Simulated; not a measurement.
# NbP2: element swaps in one structure, part 4 of 4

The structure type of NbP2 is kept and its elements are changed: Nb → Ta, P → Sb; Nb → Ta. Wanted are volume, gap and formation energy of each.

DFT PBEsol, scalar-relativistic, plane waves, PAW.

## 8. The relaxation (TaP2)

input.yaml reads:

```yaml
crystal:
  lattice:
    - [4.4556998662, -1.6373374001, 0.0091975983]
    - [4.4556998662, 1.6373374001, 0.0091975983]
    - [-3.6782282079, 0.0, 6.6211472928]
  atoms:
    - { symbol: Ta, position: [0.8407426317, 0.8407426317, 0.799948567] }
    - { symbol: Ta, position: [0.1592573683, 0.1592573683, 0.200051433] }
    - { symbol: P, position: [0.5972124218, 0.5972124218, 0.8986468139] }
    - { symbol: P, position: [0.4027875782, 0.4027875782, 0.1013531861] }
    - { symbol: P, position: [0.1343831097, 0.1343831097, 0.5259152985] }
    - { symbol: P, position: [0.8656168903, 0.8656168903, 0.4740847015] }
basis:
  ecutwfc: 420
kpoints:
  mp_grid: { grid: [12, 12, 6] }
hamiltonian:
  xc: pbesol
scf:
  occupations: { method: gaussian, width: 0.1 }
output:
  forces: true
  stress: true
  eigenvalues: true
relax:
  adjacent_minimum: "off"
  f_tol: 0.01
  max_steps: 60
  cell: { stress_tol: 0.1 }
```

Run with:

```
dft run input.yaml --threads 1 --pin off --max-ram 2560MiB --backend cpu --events-out ev --progress --plain --runs-dir out
```

What it wrote:

```text
Warning: RAYON_NUM_THREADS=1 ignored (pool sized by the plan → 1); use --threads N
Engine: dft, aarch64-unknown-linux-gnu
Pseudopotentials: kind: paw
Pseudopotential: Ta, paw, valence charge 13, recommended cutoff 420 eV (normal), Ta.paw
Pseudopotential: P, paw, valence charge 5, recommended cutoff 420 eV (normal), P.paw
Functional definition: PBEsol
  exchange = pbesol_x
  correlation = pbesol_c
Crystal: 6 atoms, lattice volume = 96.720 Å³
Basis set: ecut = 420 eV, 1897 PW (Γ), exchange–correlation on 64×64×108 points (8 copies of the dense FFT grid, shifted against one another)
Bands: 29, of which v1, the nominal top of the filled ones, is band 23 counted from 1 (22 counted from 0)
Symmetry: 4 space group operations
Space group: C2/m (ITA 12), of the structure as read, at distance tolerance 4.6e-5 Å
k-points: 242 of 864
Non-local potential: Ta, projectors of the file, l = 0: 3, l = 1: 2, l = 2: 2, l = 3: 1
Non-local potential: P, projectors of the file, l = 0: 2, l = 1: 2, l = 2: 2
PAW form: soft (Blöchl's): semilocal exchange-correlation on the pseudo side does not see the compensation charge
PAW frozen core: Ta, regenerated for the run's functional, and the local potential with it (the file was generated under x = pbe(κ = 0.804, μ = 0.2195149727645171), c = pbe(β = 0.06672455060314922))
PAW frozen core: P, regenerated for the run's functional, and the local potential with it (the file was generated under x = pbe(κ = 0.804, μ = 0.2195149727645171), c = pbe(β = 0.06672455060314922))
PAW one-centre angular grid: Ta, 590 points (default); XC on 64 Gauss nodes
PAW one-centre angular grid: P, 110 points (default); XC on 64 Gauss nodes
Initial density: superposition of atomic densities (neutral atoms: chi_scale 0, normalization atom), corrected by the library's trained network
Initial wavefunctions: pseudopotential atomic-orbital guess
Functional: x = pbesol(κ = 0.804, μ = 0.12345679012345678), c = pbesol(β = 0.046)
SCF iter   1: F=—  HF=-22577.799517 eV  |F-HF|=—  |Δ(HF+E_count)|=         —  Δρ=6.92e-3  dr2=1.13e-1  ethr=1.77e-3  ⟨swp⟩=6.0  Hψ=34501  notcnv=0
preconditioner: auto → Kerker (q_TF=auto, 2.410 Å⁻¹)  [metal: Δε(μ)=0.054 eV  Ē_g=7.527 eV  σ=0.100 eV  W_gap=0.30  n_scr=20 (ndim 8)  ℏωp=20.7 eV  f_vac=0.000  D(μ)=0.33/eV (n_scr^D=0)]
SCF iter   2: F=—  HF=-22577.787652 eV  |F-HF|=—  |Δ(HF+E_count)|=   1.19e-2  Δρ=3.40e-3  dr2=2.59e-2  ethr=2.45e-4  ⟨swp⟩=1.0  Hψ=8960  notcnv=0
SCF iter   3: F=—  HF=-22577.784657 eV  |F-HF|=—  |Δ(HF+E_count)|=   2.99e-3  Δρ=7.74e-4  dr2=1.78e-3  ethr=5.63e-5  ⟨swp⟩=2.3  Hψ=8928  notcnv=0
SCF iter   4: F=—  HF=-22577.784393 eV  |F-HF|=—  |Δ(HF+E_count)|=   2.64e-4  Δρ=2.39e-4  dr2=1.03e-4  ethr=3.87e-6  ⟨swp⟩=2.1  Hψ=8993  notcnv=0
SCF iter   5: F=—  HF=-22577.784376 eV  |F-HF|=—  |Δ(HF+E_count)|=   1.77e-5  Δρ=5.39e-5  dr2=4.47e-6  ethr=2.25e-7  ⟨swp⟩=2.0  Hψ=9223  notcnv=0
SCF iter   6: F=—  HF=-22577.784371 eV  |F-HF|=—  |Δ(HF+E_count)|=   4.55e-6  Δρ=1.24e-5  dr2=2.39e-7  ethr=9.72e-9  ⟨swp⟩=2.0  Hψ=10122  notcnv=0
SCF iter   7: F=-22577.784371 eV  HF=-22577.784371 eV  |F-HF|=1.51e-9  |Δ(HF+E_count)|=   9.83e-9  Δρ=2.54e-6  dr2=8.75e-9  ethr=2.17e-10  ⟨swp⟩=9.2  Hψ=31581  notcnv=0
SCF 1 converged in 7 iterations: F = -22577.784371 eV  dr2 = 8.75e-9
relax step   1: F+E_penalty+E_count = -22577.78437108 eV  Δ(F+E_penalty+E_count) = +0.000e0 eV  max|allowed force component| = 1.353e-1 eV/Å  Δτ_max = 0.0000 Å  P = -6.150 GPa  Ω = 96.720 Å³  (7 SCF iters, dr2 threshold 1.00e-7 eV, accepted)
Crystal: 6 atoms, lattice volume = 90.518 Å³
Basis set: ecut = 420 eV, 1777 PW (Γ), exchange–correlation on 64×64×108 points (8 copies of the dense FFT grid, shifted against one another)
Initial density: handed on by an earlier stage of this run
Initial wavefunctions: those handed on with the density
iter 1 solved again at ethr=5.35e-4 eV; its pass at ethr=3.10e-3 eV (dr2=2.46e-1 eV) is discarded
SCF iter   1: F=—  HF=-22577.825351 eV  |F-HF|=—  |Δ(HF+E_count)|=         —  Δρ=8.48e-3  dr2=2.45e-1  ethr=5.35e-4  ⟨swp⟩=1.0  Hψ=42668  notcnv=0
preconditioner: auto → Kerker (q_TF=auto, 2.437 Å⁻¹)  [metal: Δε(μ)=0.004 eV  Ē_g=7.858 eV  σ=0.100 eV  W_gap=0.02  n_scr=20 (ndim 8)  ℏωp=21.4 eV  f_vac=0.000  D(μ)=0.36/eV (n_scr^D=0)]
SCF iter   2: F=—  HF=-22577.790922 eV  |F-HF|=—  |Δ(HF+E_count)|=   3.44e-2  Δρ=3.86e-3  dr2=5.78e-2  ethr=5.34e-4  ⟨swp⟩=1.2  Hψ=7132  notcnv=0
SCF iter   3: F=—  HF=-22577.779491 eV  |F-HF|=—  |Δ(HF+E_count)|=   1.14e-2  Δρ=1.17e-3  dr2=4.53e-3  ethr=1.26e-4  ⟨swp⟩=2.3  Hψ=9283  notcnv=0
SCF iter   4: F=—  HF=-22577.778607 eV  |F-HF|=—  |Δ(HF+E_count)|=   8.84e-4  Δρ=3.95e-4  dr2=1.86e-4  ethr=9.84e-6  ⟨swp⟩=2.0  Hψ=9319  notcnv=0
SCF iter   5: F=—  HF=-22577.778582 eV  |F-HF|=—  |Δ(HF+E_count)|=   2.49e-5  Δρ=7.19e-5  dr2=7.40e-6  ethr=4.04e-7  ⟨swp⟩=2.0  Hψ=9987  notcnv=0
SCF iter   6: F=-22577.778582 eV  HF=-22577.778582 eV  |F-HF|=1.54e-7  |Δ(HF+E_count)|=   4.17e-7  Δρ=1.70e-5  dr2=4.02e-7  ethr=1.30e-9  ⟨swp⟩=8.1  Hψ=34286  notcnv=0
SCF 2 converged in 6 iterations: F = -22577.778582 eV  dr2 = 4.02e-7
relax step   2: F+E_penalty+E_count = -22577.77858176 eV  Δ(F+E_penalty+E_count) = +5.789e-3 eV  max|allowed force component| = 5.616e-1 eV/Å  Δτ_max = 0.0301 Å  P = +5.886 GPa  Ω = 90.518 Å³  energy of the carried Pulay correction = +1.716e-3 eV  (6 SCF iters, dr2 threshold 6.00e-7 eV, rejected (line search))
Crystal: 6 atoms, lattice volume = 93.459 Å³
Basis set: ecut = 420 eV, 1837 PW (Γ), exchange–correlation on 64×64×108 points (8 copies of the dense FFT grid, shifted against one another)
iter 1 solved again at ethr=2.39e-4 eV; its pass at ethr=3.10e-3 eV (dr2=1.10e-1 eV) is discarded
SCF iter   1: F=—  HF=-22577.873822 eV  |F-HF|=—  |Δ(HF+E_count)|=         —  Δρ=5.41e-3  dr2=1.10e-1  ethr=2.39e-4  ⟨swp⟩=1.0  Hψ=43112  notcnv=0
preconditioner: auto → Kerker (q_TF=auto, 2.424 Å⁻¹)  [metal: Δε(μ)=0.020 eV  Ē_g=7.763 eV  σ=0.100 eV  W_gap=0.11  n_scr=20 (ndim 8)  ℏωp=21.0 eV  f_vac=0.000  D(μ)=0.40/eV (n_scr^D=0)]
SCF iter   2: F=—  HF=-22577.859211 eV  |F-HF|=—  |Δ(HF+E_count)|=   1.46e-2  Δρ=2.56e-3  dr2=2.84e-2  ethr=2.39e-4  ⟨swp⟩=1.1  Hψ=7044  notcnv=0
SCF iter   3: F=—  HF=-22577.853797 eV  |F-HF|=—  |Δ(HF+E_count)|=   5.41e-3  Δρ=6.87e-4  dr2=1.84e-3  ethr=6.17e-5  ⟨swp⟩=2.3  Hψ=9305  notcnv=0
SCF iter   4: F=—  HF=-22577.853461 eV  |F-HF|=—  |Δ(HF+E_count)|=   3.36e-4  Δρ=2.66e-4  dr2=9.59e-5  ethr=4.00e-6  ⟨swp⟩=2.0  Hψ=9266  notcnv=0
SCF iter   5: F=—  HF=-22577.853445 eV  |F-HF|=—  |Δ(HF+E_count)|=   1.52e-5  Δρ=5.20e-5  dr2=4.06e-6  ethr=2.09e-7  ⟨swp⟩=2.1  Hψ=9801  notcnv=0
SCF iter   6: F=—  HF=-22577.853446 eV  |F-HF|=—  |Δ(HF+E_count)|=   2.77e-7  Δρ=1.25e-5  dr2=2.33e-7  ethr=8.82e-9  ⟨swp⟩=2.0  Hψ=10438  notcnv=0
SCF iter   7: F=—  HF=-22577.853446 eV  |F-HF|=—  |Δ(HF+E_count)|=   1.72e-8  Δρ=2.55e-6  dr2=9.70e-9  ethr=5.06e-10  ⟨swp⟩=2.1  Hψ=9986  notcnv=0
SCF iter   8: F=—  HF=-22577.853446 eV  |F-HF|=—  |Δ(HF+E_count)|=  6.51e-10  Δρ=5.23e-7  dr2=3.81e-10  ethr=2.11e-11  ⟨swp⟩=2.0  Hψ=9837  notcnv=0  defer=1
SCF iter   9: F=-22577.853446 eV  HF=-22577.853446 eV  |F-HF|=3.64e-12  |Δ(HF+E_count)|=  2.18e-11  Δρ=8.16e-8  dr2=7.33e-12  ethr=1.00e-12  ⟨swp⟩=5.0  Hψ=25844  notcnv=0
SCF 3 converged in 9 iterations: F = -22577.853446 eV  dr2 = 7.33e-12
relax step   3: F+E_penalty+E_count = -22577.85344560 eV  Δ(F+E_penalty+E_count) = -6.907e-2 eV  max|allowed force component| = 8.600e-2 eV/Å  Δτ_max = 0.0104 Å  P = -0.217 GPa  Ω = 93.459 Å³  energy of the carried Pulay correction = +8.883e-4 eV  (9 SCF iters, accepted)
Crystal: 6 atoms, lattice volume = 93.338 Å³
iter 1 solved again at ethr=2.40e-6 eV; its pass at ethr=3.10e-3 eV (dr2=1.10e-3 eV) is discarded
SCF iter   1: F=—  HF=-22577.854705 eV  |F-HF|=—  |Δ(HF+E_count)|=         —  Δρ=8.22e-4  dr2=1.15e-3  ethr=2.40e-6  ⟨swp⟩=2.0  Hψ=36771  notcnv=0
preconditioner: auto → Kerker (q_TF=auto, 2.425 Å⁻¹)  [metal: Δε(μ)=0.056 eV  Ē_g=7.745 eV  σ=0.100 eV  W_gap=0.30  n_scr=20 (ndim 8)  ℏωp=21.1 eV  f_vac=0.000  D(μ)=0.33/eV (n_scr^D=0)]
SCF iter   2: F=—  HF=-22577.854518 eV  |F-HF|=—  |Δ(HF+E_count)|=   1.86e-4  Δρ=4.51e-4  dr2=3.43e-4  ethr=2.40e-6  ⟨swp⟩=1.0  Hψ=7022  notcnv=0
SCF iter   3: F=—  HF=-22577.854425 eV  |F-HF|=—  |Δ(HF+E_count)|=   9.33e-5  Δρ=7.04e-5  dr2=1.37e-5  ethr=7.45e-7  ⟨swp⟩=2.1  Hψ=9419  notcnv=0
SCF iter   4: F=—  HF=-22577.854422 eV  |F-HF|=—  |Δ(HF+E_count)|=   3.14e-6  Δρ=2.91e-5  dr2=1.25e-6  ethr=2.98e-8  ⟨swp⟩=2.0  Hψ=9502  notcnv=0
SCF iter   5: F=-22577.854422 eV  HF=-22577.854422 eV  |F-HF|=3.85e-8  |Δ(HF+E_count)|=   2.06e-7  Δρ=7.64e-6  dr2=7.13e-8  ethr=1.30e-9  ⟨swp⟩=5.9  Hψ=29784  notcnv=0
SCF 4 converged in 5 iterations: F = -22577.854422 eV  dr2 = 7.13e-8
relax step   4: F+E_penalty+E_count = -22577.85442182 eV  Δ(F+E_penalty+E_count) = -9.762e-4 eV  max|allowed force component| = 3.698e-2 eV/Å  Δτ_max = 0.0068 Å  P = +0.018 GPa  Ω = 93.338 Å³  energy of the carried Pulay correction = +9.218e-4 eV  (5 SCF iters, dr2 threshold 6.00e-7 eV, accepted)
Crystal: 6 atoms, lattice volume = 93.336 Å³
Basis set: ecut = 420 eV, 1833 PW (Γ), exchange–correlation on 64×64×108 points (8 copies of the dense FFT grid, shifted against one another)
iter 1 solved again at ethr=6.26e-7 eV; its pass at ethr=3.10e-3 eV (dr2=2.88e-4 eV) is discarded
SCF iter   1: F=—  HF=-22577.854747 eV  |F-HF|=—  |Δ(HF+E_count)|=         —  Δρ=3.47e-4  dr2=2.91e-4  ethr=6.26e-7  ⟨swp⟩=2.0  Hψ=36550  notcnv=0
preconditioner: auto → Kerker (q_TF=auto, 2.425 Å⁻¹)  [metal: Δε(μ)=0.043 eV  Ē_g=7.746 eV  σ=0.100 eV  W_gap=0.24  n_scr=20 (ndim 8)  ℏωp=21.1 eV  f_vac=0.000  D(μ)=0.35/eV (n_scr^D=0)]
SCF iter   2: F=—  HF=-22577.854710 eV  |F-HF|=—  |Δ(HF+E_count)|=   3.68e-5  Δρ=1.75e-4  dr2=7.32e-5  ethr=6.26e-7  ⟨swp⟩=1.1  Hψ=7045  notcnv=0
SCF iter   3: F=—  HF=-22577.854690 eV  |F-HF|=—  |Δ(HF+E_count)|=   2.04e-5  Δρ=3.59e-5  dr2=4.25e-6  ethr=1.59e-7  ⟨swp⟩=2.2  Hψ=9585  notcnv=0
SCF iter   4: F=—  HF=-22577.854689 eV  |F-HF|=—  |Δ(HF+E_count)|=   8.53e-7  Δρ=1.20e-5  dr2=2.06e-7  ethr=9.25e-9  ⟨swp⟩=2.1  Hψ=9128  notcnv=0
SCF iter   5: F=-22577.854689 eV  HF=-22577.854689 eV  |F-HF|=4.85e-9  |Δ(HF+E_count)|=   4.17e-8  Δρ=3.48e-6  dr2=1.20e-8  ethr=2.60e-10  ⟨swp⟩=5.1  Hψ=27231  notcnv=0
SCF 5 converged in 5 iterations: F = -22577.854689 eV  dr2 = 1.20e-8
relax step   5: F+E_penalty+E_count = -22577.85468905 eV  Δ(F+E_penalty+E_count) = -2.672e-4 eV  max|allowed force component| = 9.595e-3 eV/Å  Δτ_max = 0.0025 Å  P = -0.003 GPa  Ω = 93.336 Å³  energy of the carried Pulay correction = +9.224e-4 eV  (5 SCF iters, dr2 threshold 1.20e-7 eV, accepted)
Basis set: ecut = 420 eV, 1833 PW (Γ), exchange–correlation on 64×64×100 points (8 copies of the dense FFT grid, shifted against one another)
Initial wavefunctions: pseudopotential atomic-orbital guess (no wavefunctions were taken with the density)
iter 1 solved again at ethr=4.17e-8 eV; its pass at ethr=3.10e-3 eV (dr2=1.92e-5 eV) is discarded
SCF iter   1: F=—  HF=-22577.853915 eV  |F-HF|=—  |Δ(HF+E_count)|=         —  Δρ=4.26e-5  dr2=1.81e-7  ethr=4.17e-8  ⟨swp⟩=3.5  Hψ=55542  notcnv=0
preconditioner: auto → Kerker (q_TF=auto, 2.425 Å⁻¹)  [metal: Δε(μ)=0.047 eV  Ē_g=7.746 eV  σ=0.100 eV  W_gap=0.26  n_scr=20 (ndim 8)  ℏωp=21.1 eV  f_vac=0.000  D(μ)=0.34/eV (n_scr^D=0)]
SCF iter   2: F=—  HF=-22577.853914 eV  |F-HF|=—  |Δ(HF+E_count)|=   1.45e-6  Δρ=2.24e-5  dr2=5.21e-8  ethr=3.93e-10  ⟨swp⟩=2.0  Hψ=10496  notcnv=0
SCF iter   3: F=—  HF=-22577.853914 eV  |F-HF|=—  |Δ(HF+E_count)|=   9.14e-8  Δρ=7.84e-7  dr2=8.73e-10  ethr=1.13e-10  ⟨swp⟩=2.2  Hψ=12698  notcnv=0
SCF iter   4: F=—  HF=-22577.853914 eV  |F-HF|=—  |Δ(HF+E_count)|=  8.00e-11  Δρ=3.10e-7  dr2=2.41e-10  ethr=1.00e-12  ⟨swp⟩=5.6  Hψ=27779  notcnv=0
SCF iter   5: F=-22577.853914 eV  HF=-22577.853914 eV  |F-HF|=1.09e-11  |Δ(HF+E_count)|=  4.00e-11  Δρ=6.42e-8  dr2=5.41e-12  ethr=1.00e-12  ⟨swp⟩=4.0  Hψ=22179  notcnv=0
SCF 6 converged in 5 iterations: F = -22577.853914 eV  dr2 = 5.41e-12
relax step   6: F+E_penalty+E_count = -22577.85391394 eV  Δ(F+E_penalty+E_count) = +7.751e-4 eV  max|allowed force component| = 9.563e-3 eV/Å  Δτ_max = 0.0000 Å  P = -0.016 GPa  Ω = 93.336 Å³  stress off target by 4.03e-2 GPa  SCF on the basis re-selected at this cell (its energy is not comparable with the rows above)  (5 SCF iters)
basis re-selected at this cell: Δ(F+E_penalty+E_count) = +7.751e-4 eV, ΔP = -0.013 GPa vs the last step (what re-selecting the basis moved, of the pressure what is left beyond the Pulay correction that the steps carried, after the strain that the cell walked since its last selection, with what the two solves' SCF thresholds leave and, on support functions, any second-order correction that the steps lacked; it is no measure of the basis error at this ecutwfc). The dense FFT grid was sized anew with the basis: this SCF ran on 32×32×50 points, the steps before it on 32×32×54, so part of this shift can come from that change (see relax.cell in the input reference). This SCF's stress stands 4.03e-2 GPa from its target on what of the cell is left free (relax.cell.stress_tol is 1.00e-1 GPa) and its largest allowed force component is 9.56e-3 eV/Å (relax.f_tol is 1.00e-2 eV/Å): within both
SCF converged after 5 iterations
Free energy (F): -22577.853914 eV
Harris-Foulkes:  -22577.853914 eV  (|F-HF|=1.09e-11)
Internal energy: -22577.852196 eV  (E = F + TS)
E sigma→0 (E₀):  -22577.853055 eV
Entropy (-TS):   -0.001718 eV (-0.286 meV/atom)
Fermi energy:    13.851707 eV
--- Per-component energies (eV) ---
  E_band       = -203.898805
  E_kinetic    = 1023.488164
  E_local      = -1804.955055  (includes V_loc(G=0)·N_el)
  E_nonlocal   = 170.012790
  E_hartree    = 664.265541
  E_xc         = -684.159679
  E_vxc        = -658.523783  (∫ρ·V_xc dr)
  E_paw        = -18762.417899  (= ΣΔE_a)
  E_vpaw       = -262.452351  (= ΣTr[D̂ρ^β])
  E_aug_tail   = 0.000308  (compensation charges beyond the density's cutoff)
  E_ewald      = -3184.698043
  E_core_change = 0.611677  (= ΣΔE_core)
  E_smearing   = -0.001718  (= −TS)
  E_closure    = -0.000000  (closes the sum)
  Σ components = -22577.853914   (vs F -22577.853914, Δ=0.00e0)
--- Forces (eV/Å), atoms counted from 1 ---
  atom   1  Ta    -0.00165062     0.00000000    -0.00115562
  atom   2  Ta     0.00165062     0.00000000     0.00115562
  atom   3  P     -0.00490201     0.00000000     0.00299676
  atom   4  P      0.00490201     0.00000000    -0.00299676
  atom   5  P      0.00202498     0.00000000     0.00956331
  atom   6  P     -0.00202498     0.00000000    -0.00956331
  max |Σ_I F_I| component: 4.34e-19 eV/Å
--- Stress (GPa, compression-positive) ---
       -0.033214       0.000000      -0.007138
        0.000000       0.017035       0.000000
       -0.007138       0.000000      -0.033079
  P = ⅓ Tr σ = -0.0164 GPa (-0.164 kbar)
--- Band table (eV; the first three rows and the last of 242) ---
  k-point 0: bands = ["-53.8452", "-53.8263", "-20.6139", "-20.4565", "-20.4189", "-20.3357", "-20.3003", "-20.2478", "-0.4308", "1.8697", "3.8302", "5.9112", "7.0793", "8.0236", "8.4119", "10.9154", "11.5075", "11.5082", "11.6117", "11.7642", "12.5548", "12.8820", "13.3251", "14.6208", "15.2512", "15.6118", "16.6139", "17.8613", "18.1648"]
  k-point 1: bands = ["-53.8452", "-53.8263", "-20.6105", "-20.4582", "-20.4186", "-20.3360", "-20.3000", "-20.2501", "-0.3338", "1.5930", "4.0084", "5.9235", "7.1102", "8.1892", "8.4453", "10.8301", "11.0033", "11.4293", "11.7865", "11.8816", "12.7070", "12.8102", "13.1245", "14.9272", "15.2372", "15.4556", "16.6859", "18.0079", "18.0127"]
  k-point 2: bands = ["-53.8451", "-53.8264", "-20.6033", "-20.4621", "-20.4177", "-20.3368", "-20.2992", "-20.2546", "-0.0574", "1.0427", "4.2581", "5.9359", "7.3430", "8.2733", "8.7134", "10.0523", "11.1194", "11.3961", "11.7108", "11.8537", "12.6105", "12.9716", "13.0150", "14.3949", "15.7217", "15.9604", "16.7624", "17.5521", "17.6890"]
  k-point 241: bands = ["-53.8450", "-53.8263", "-20.6125", "-20.4780", "-20.4164", "-20.3374", "-20.2997", "-20.2496", "1.4413", "1.5220", "2.8083", "3.4673", "7.2421", "7.5976", "11.1291", "11.5470", "11.6018", "11.7054", "11.7199", "12.5500", "12.7440", "13.0613", "14.0005", "14.4598", "15.1900", "15.3974", "16.1218", "16.9114", "17.0486"]
--- Relaxed structure (5 steps of the walk, 4 accepted, 1 SCFs on fresh bases) ---
  F+E_penalty+E_count = -22577.85391394 eV   max|allowed force component| = 9.563e-3 eV/Å   (the final SCF, on the basis selected at the relaxed cell)
  cell:  # Å, volume = 93.3359 Å³
    - [4.409972436355056, -1.6224860073735885, 0.0033958322532838623]
    - [4.409972436355056, 1.6224860073735885, 0.003395832253283859]
    - [-3.6488913080529954, -2.1066591392205065e-18, 6.519507069367725]
  atoms:
    - { symbol: Ta, position: [0.8402173215789808, 0.8402173215789808, 0.800191869165424] }
    - { symbol: Ta, position: [0.15978267842101906, 0.15978267842101906, 0.19980813083457596] }
    - { symbol: P, position: [0.5964133846466284, 0.5964133846466284, 0.8975226499193925] }
    - { symbol: P, position: [0.4035866153533715, 0.4035866153533715, 0.10247735008060764] }
    - { symbol: P, position: [0.13372444295044555, 0.13372444295044555, 0.5248650638575502] }
    - { symbol: P, position: [0.8662755570495545, 0.8662755570495545, 0.47513493614244967] }
```

Wall time 4.1 min (1 thread of Arm Neoverse V2, shared host); peak memory 0.76 GiB.

Relaxation path:

| step | E - E(step 1) (eV/cell) | largest force component (eV/Å) | pressure (GPa) | volume (Å³) |
| --- | --- | --- | --- | --- |
| 1 | 0.0000 | 0.1353 | -6.15 | 96.72 |
| 2 | 0.0058 | 0.5616 | 5.89 | 90.52 |
| 3 | -0.0691 | 0.0860 | -0.22 | 93.46 |
| 4 | -0.0701 | 0.0370 | 0.02 | 93.34 |
| 5 | -0.0703 | 0.0096 | 0.00 | 93.34 |
| 6 | -0.0695 | 0.0096 | -0.02 | 93.34 |

Step 1 is the start. Step 6 repeats the geometry before it on a plane-wave basis chosen anew for that cell, so its energy need not be comparable with the rows above. Step 2 was tried and not accepted.

Lengths and angles in the start's conventional setting:

|  | before | after | change |
| --- | --- | --- | --- |
| a (Å) | 8.911 | 8.820 | -1.0 % |
| b (Å) | 3.275 | 3.245 | -0.9 % |
| c (Å) | 7.574 | 7.471 | -1.4 % |
| β (°) | 118.94 | 119.19 | +0.2 % |
| volume (Å³/atom) | 16.12 | 15.56 | -3.5 % |
| shortest distance (Å) | 2.232 | 2.202 | -1.3 % |
| space group (0.01 Å) | C2/m | C2/m | same |

The run keeps the 4 symmetry operations of the start, so it could not have lowered the symmetry.

## 9. The crystals compared

Lengths are those of the vectors of the cell that was run:

| swap | formula | volume (Å³/atom) | a (Å) | b (Å) | c (Å) | gap (eV) | space group | ΔH_f (eV/atom) |
| --- | --- | --- | --- | --- | --- | --- | --- | --- |
| none | NbP2 | 15.62 | 4.697 | 4.697 | 7.495 | metal | C2/m (12) | -0.800 |
| Nb → Ta, P → Sb | TaSb2 | 22.11 | 5.426 | 5.426 | 8.282 | metal | C2/m (12) | -0.203 |
| Nb → Ta | TaP2 | 15.56 | 4.699 | 4.699 | 7.471 | metal | C2/m (12) | -0.786 |

Lengths are those of the computed cell. ΔH_f is taken against the elements in their standard states, computed with the same functional; temperature and zero-point motion are left out.

## 10. What came out

The summary covers parts 1 to 4.

| quantity | value |
| --- | --- |
| Nb → Ta, P → Sb (TaSb2) | 22.11 Å³/atom, gap none (metal), ΔH_f -0.20 eV/atom |
| Nb → Ta (TaP2) | 15.56 Å³/atom, gap none (metal), ΔH_f -0.79 eV/atom |

What this shows: Per atom and against the relaxed parent, TaSb2 is the largest of the new crystals (+41.6 %) and TaP2 the smallest (-0.4 %). All of them are metals at this level. NbP2 has the lowest formation energy in this structure (-0.80 eV/atom). A negative value alone does not show stability: other structures and competing compounds were not computed. The runs treat Sb, Ta without spin-orbit coupling.
